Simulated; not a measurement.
# TaNi3: properties of a relaxed candidate, part 3 of 4

Aim: for this structure of TaNi3, compute bands, density of states and charges, tighten the relaxation, compute its phonons and repeat the electronic structure at other levels of theory.

DFT PBE, scalar-relativistic, plane waves, PAW.

**4. Linear response at Γ**

Contents of input.yaml:

```yaml
crystal:
  lattice:
    - [-1.8200022994, 1.8200022994, 3.7452684969]
    - [1.8200022994, -1.8200022994, 3.7452684969]
    - [1.8200022994, 1.8200022994, -3.7452684969]
  atoms:
    - { symbol: Ta, position: [0.0, 0.0, 0.0] }
    - { symbol: Ni, position: [0.5, 0.5, 0.0] }
    - { symbol: Ni, position: [0.75, 0.25, 0.5] }
    - { symbol: Ni, position: [0.25, 0.75, 0.5] }
basis:
  ecutwfc: 420
kpoints:
  mp_grid: { grid: [18, 18, 18] }
hamiltonian:
  xc: pbe
scf:
  occupations: { method: fermi_dirac, width: 0.15 }
output:
  eigenvalues: true
phonons:
  method: dfpt
  eigenvectors: true
```

Run with:

```bash
$ dft run input.yaml --threads 4 --pin off --max-ram 8192MiB --backend cpu --events-out ev --progress --plain --runs-dir out
```

Standard output:

```text
Warning: RAYON_NUM_THREADS=4 ignored (pool sized by the plan → 4); use --threads N
band count auto-derived: 42 (N_el = 67.0; filled up to band 34; 41 by the electrons, moments and atoms)
zone centre: on kpoints.mp_grid the ground state, and the responses unless they are solved on pairs of k-points, stand on 865 of the mesh's 5832 k-points, reduced under 4 symmetry operations, with k and −k counted as one. Each operation leaves every solved displacement unchanged or reverses it
Engine: dft, aarch64-unknown-linux-gnu
Pseudopotentials: kind: paw
Pseudopotential: Ta, paw, valence charge 13, recommended cutoff 420 eV (normal), Ta.paw
Pseudopotential: Ni, paw, valence charge 18, recommended cutoff 420 eV (normal), Ni.paw
Functional definition: PBE
  parameter kappa = 0.804
  parameter beta = 0.06672455060314922
  exchange = pbe_x(kappa = kappa, mu = beta*pi^2/3)
  correlation = pbe_c(beta = beta)
Crystal: 4 atoms, lattice volume = 49.623 Å³
Basis set: ecut = 420 eV, 985 PW (Γ), exchange–correlation on 64×64×64 points (8 copies of the dense FFT grid, shifted against one another)
Bands: 42, of which v1, the nominal top of the filled ones, is band 34 counted from 1 (33 counted from 0)
Symmetry: 16 space group operations
k-points: 865 of 5832 (irreducible under 4 space group operations, time reversal used)
Non-local potential: Ta, projectors of the file, l = 0: 3, l = 1: 2, l = 2: 2, l = 3: 1
Non-local potential: Ni, projectors of the file, l = 0: 3, l = 1: 2, l = 2: 3, l = 3: 1
PAW form: soft (Blöchl's): semilocal exchange-correlation on the pseudo side does not see the compensation charge
PAW one-centre angular grid: Ta, 590 points (default); XC on 64 Gauss nodes
PAW one-centre angular grid: Ni, 590 points (default); XC on 64 Gauss nodes
Initial density: superposition of atomic densities (neutral atoms: chi_scale 0, normalization atom), corrected by the library's trained network
Initial wavefunctions: pseudopotential atomic-orbital guess
Functional: x = pbe(κ = 0.804, μ = 0.2195149727645171), c = pbe(β = 0.06672455060314922)
SCF iter   1: F=—  HF=-27452.948712 eV  |F-HF|=—  |Δ(HF+E_count)|=         —  Δρ=5.45e-3  dr2=1.07e-2  ethr=1.77e-3  ⟨swp⟩=5.1  Hψ=115394  notcnv=0
preconditioner: auto → Kerker (q_TF=auto, 2.868 Å⁻¹)  [metal: Δε(μ)=0.004 eV  Ē_g=6.904 eV  σ=0.150 eV  W_gap=0.01  n_scr=14 (ndim 8)  ℏωp=31.2 eV  f_vac=0.000  D(μ)=1.78/eV (n_scr^D=14)]
SCF iter   2: F=—  HF=-27452.950438 eV  |F-HF|=—  |Δ(HF+E_count)|=   1.73e-3  Δρ=2.04e-3  dr2=1.75e-3  ethr=1.60e-5  ⟨swp⟩=2.0  Hψ=71757  notcnv=0
SCF iter   3: F=—  HF=-27452.950360 eV  |F-HF|=—  |Δ(HF+E_count)|=   7.88e-5  Δρ=8.54e-4  dr2=3.47e-4  ethr=2.61e-6  ⟨swp⟩=1.0  Hψ=36349  notcnv=0
SCF iter   4: F=—  HF=-27452.950336 eV  |F-HF|=—  |Δ(HF+E_count)|=   2.32e-5  Δρ=1.25e-4  dr2=9.77e-6  ethr=5.18e-7  ⟨swp⟩=1.0  Hψ=36318  notcnv=0
SCF iter   5: F=—  HF=-27452.950339 eV  |F-HF|=—  |Δ(HF+E_count)|=   2.70e-6  Δρ=3.24e-5  dr2=3.77e-7  ethr=1.46e-8  ⟨swp⟩=2.3  Hψ=56632  notcnv=0
SCF iter   6: F=—  HF=-27452.950337 eV  |F-HF|=—  |Δ(HF+E_count)|=   2.45e-6  Δρ=7.93e-6  dr2=2.70e-8  ethr=5.63e-10  ⟨swp⟩=2.0  Hψ=58467  notcnv=0
SCF iter   7: F=—  HF=-27452.950337 eV  |F-HF|=—  |Δ(HF+E_count)|=   5.81e-9  Δρ=3.85e-6  dr2=6.63e-9  ethr=4.04e-11  ⟨swp⟩=2.0  Hψ=64199  notcnv=0
SCF iter   8: F=—  HF=-27452.950337 eV  |F-HF|=—  |Δ(HF+E_count)|=  3.57e-10  Δρ=1.19e-6  dr2=5.37e-10  ethr=9.89e-12  ⟨swp⟩=1.0  Hψ=36338  notcnv=0
SCF iter   9: F=—  HF=-27452.950337 eV  |F-HF|=—  |Δ(HF+E_count)|=  9.09e-11  Δρ=5.73e-7  dr2=1.75e-10  ethr=1.00e-12  ⟨swp⟩=2.3  Hψ=53299  notcnv=0
SCF iter  10: F=-27452.950337 eV  HF=-27452.950337 eV  |F-HF|=1.09e-11  |Δ(HF+E_count)|=  1.82e-11  Δρ=1.05e-7  dr2=3.24e-12  ethr=1.00e-12  ⟨swp⟩=4.9  Hψ=176043  notcnv=0
SCF 1 converged in 10 iterations: F = -27452.950337 eV  dr2 = 3.24e-12
DFPT response loops at Γ: preconditioner auto → Kerker (q_TF=auto, 2.868 Å⁻¹) (partly filled bands, converged f_vac=0.000); β = 1.00, the filter's whole step (`scf.mixing.beta` (0.50) is not read by the response loops under this deck's `scf.mixing.preconditioner`; to damp them name `kerker` or `kerker_dos`, under which they read `scf.mixing.beta`, and type it under 1.00, their step now; both keys bind the ground state too); Broyden in place of MSR1
SCF converged after 10 iterations
Free energy (F): -27452.950337 eV
Harris-Foulkes:  -27452.950337 eV  (|F-HF|=1.09e-11)
Internal energy: -27452.803315 eV  (E = F + TS)
E sigma→0 (E₀):  -27452.876826 eV
Entropy (-TS):   -0.147022 eV (-36.755 meV/atom)
Fermi energy:    19.102077 eV
--- Per-component energies (eV) ---
  E_band       = -921.682038
  E_kinetic    = 1215.581312
  E_local      = -11490.367316  (includes V_loc(G=0)·N_el)
  E_nonlocal   = 1917.532597
  E_hartree    = 4828.552116
  E_xc         = -474.455421
  E_vxc        = -534.232344  (∫ρ·V_xc dr)
  E_paw        = -13284.650977  (= ΣΔE_a)
  E_vpaw       = -1687.302299  (= ΣTr[D̂ρ^β])
  E_aug_tail   = 0.001754  (compensation charges beyond the density's cutoff)
  E_ewald      = -10164.997379
  E_smearing   = -0.147022  (= −TS)
  E_closure    = 0.000000  (closes the sum)
  Σ components = -27452.950337   (vs F -27452.950337, Δ=0.00e0)
--- Band table (eV; the first three rows and the last of 865) ---
  k-point 0: bands = ["-84.2277", "-84.2108", "-84.2070", "-49.0398", "-44.7079", "-44.7079", "-44.6686", "-44.6449", "-44.6222", "-44.6222", "-44.5478", "-44.5478", "-44.4273", "-15.5433", "-15.5375", "-15.5375", "9.9872", "14.2597", "14.8237", "15.0387", "15.7356", "16.3540", "16.3540", "16.4636", "16.4636", "16.8948", "17.1841", "17.1841", "17.6326", "17.8649", "18.1830", "18.7677", "20.1880", "20.1982", "20.3749", "20.3749", "21.1044", "22.7676", "26.6741", "26.6741", "27.4125", "28.9447"]
  k-point 1: bands = ["-84.2274", "-84.2108", "-84.2072", "-49.0398", "-44.7086", "-44.7078", "-44.6682", "-44.6444", "-44.6226", "-44.6198", "-44.5502", "-44.5476", "-44.4273", "-15.5432", "-15.5407", "-15.5394", "10.0759", "14.3154", "14.8842", "15.0727", "15.7655", "16.2556", "16.3946", "16.4093", "16.4902", "16.9177", "17.1590", "17.1910", "17.6491", "17.8667", "18.1628", "18.7243", "19.8178", "20.1214", "20.2116", "20.3596", "21.7270", "22.4795", "26.6511", "26.6821", "27.4381", "27.9326"]
  k-point 2: bands = ["-84.2267", "-84.2109", "-84.2078", "-49.0398", "-44.7104", "-44.7076", "-44.6668", "-44.6432", "-44.6238", "-44.6129", "-44.5572", "-44.5472", "-44.4275", "-15.5495", "-15.5449", "-15.5428", "10.3377", "14.4741", "15.0622", "15.1712", "15.8551", "15.9907", "16.2537", "16.5079", "16.5686", "16.9797", "17.0926", "17.2225", "17.6555", "17.8674", "18.1051", "18.6247", "19.0843", "19.9398", "20.2379", "20.3182", "21.8022", "22.6374", "26.5194", "26.7162", "26.8154", "27.5157"]
  k-point 864: bands = ["-84.2212", "-84.2173", "-84.2070", "-49.0417", "-44.7136", "-44.7136", "-44.6573", "-44.6440", "-44.6148", "-44.6148", "-44.5495", "-44.5495", "-44.4363", "-15.5613", "-15.5365", "-15.5365", "12.4132", "13.2614", "13.8404", "14.7598", "15.0660", "15.0660", "15.8037", "16.0927", "17.1248", "17.6651", "17.6652", "17.6652", "18.1727", "18.1727", "18.2580", "18.3276", "18.7668", "20.7316", "21.5487", "21.6809", "21.6809", "21.9980", "21.9980", "22.5977", "29.4867", "30.2104"]
--- Phonons (Γ-DFPT): 6 representative perturbations + reference, on 865 of 5832 k-points (Σ response iterations 44) ---
  k mesh reduced under 4 symmetry operations, with k and −k counted as one. Each operation leaves every solved displacement unchanged or reverses it
  ASR residual: 1.788e-3 → 0.000e0 eV/Å²; symmetrization residual: 1.465e-4 eV/Å²
  ASR residual per site (eV/Å²): 1.21e-3 1.79e-3 1.18e-3 1.18e-3
  Γ frequencies (cm⁻¹): 0.00 0.00 0.00 157.75 176.73 176.73 205.06 205.06 210.49 227.12 240.12 240.12
  non-analytic LO–TO correction: not included (Born effective charges unavailable; polar crystals: no LO–TO splitting at Γ)
```

Run time: 12 min. Hardware: 4 threads of Arm Neoverse V1, shared host; peak memory 5 GiB.

The optical modes at Γ, the three translations left out (i: imaginary):

```
cm⁻¹  modes
 158      1
 177      2
 205      2
 210      1
 227      1
 240      2
```

Displacements in the lowest optical mode (158 cm⁻¹), eigenvector over the root of the mass, scaled so that the longest move is 1.

```
atom     x     y      z
 Ta1  0.00  0.00  -0.49
 Ni2  0.00  0.00   1.00
 Ni3  0.00  0.00   0.26
 Ni4  0.00  0.00   0.26
```

Displacements in the highest mode (240 cm⁻¹), eigenvector over the root of the mass, scaled so that the longest move is 1. It is one member of a degenerate level, so its direction within the level is arbitrary.

```
atom      x      y     z
 Ta1   0.00   0.00  0.00
 Ni2   0.00   0.00  0.00
 Ni3   0.01  -1.00  0.00
 Ni4  -0.01   1.00  0.00
```

[end of part 3 of 4]
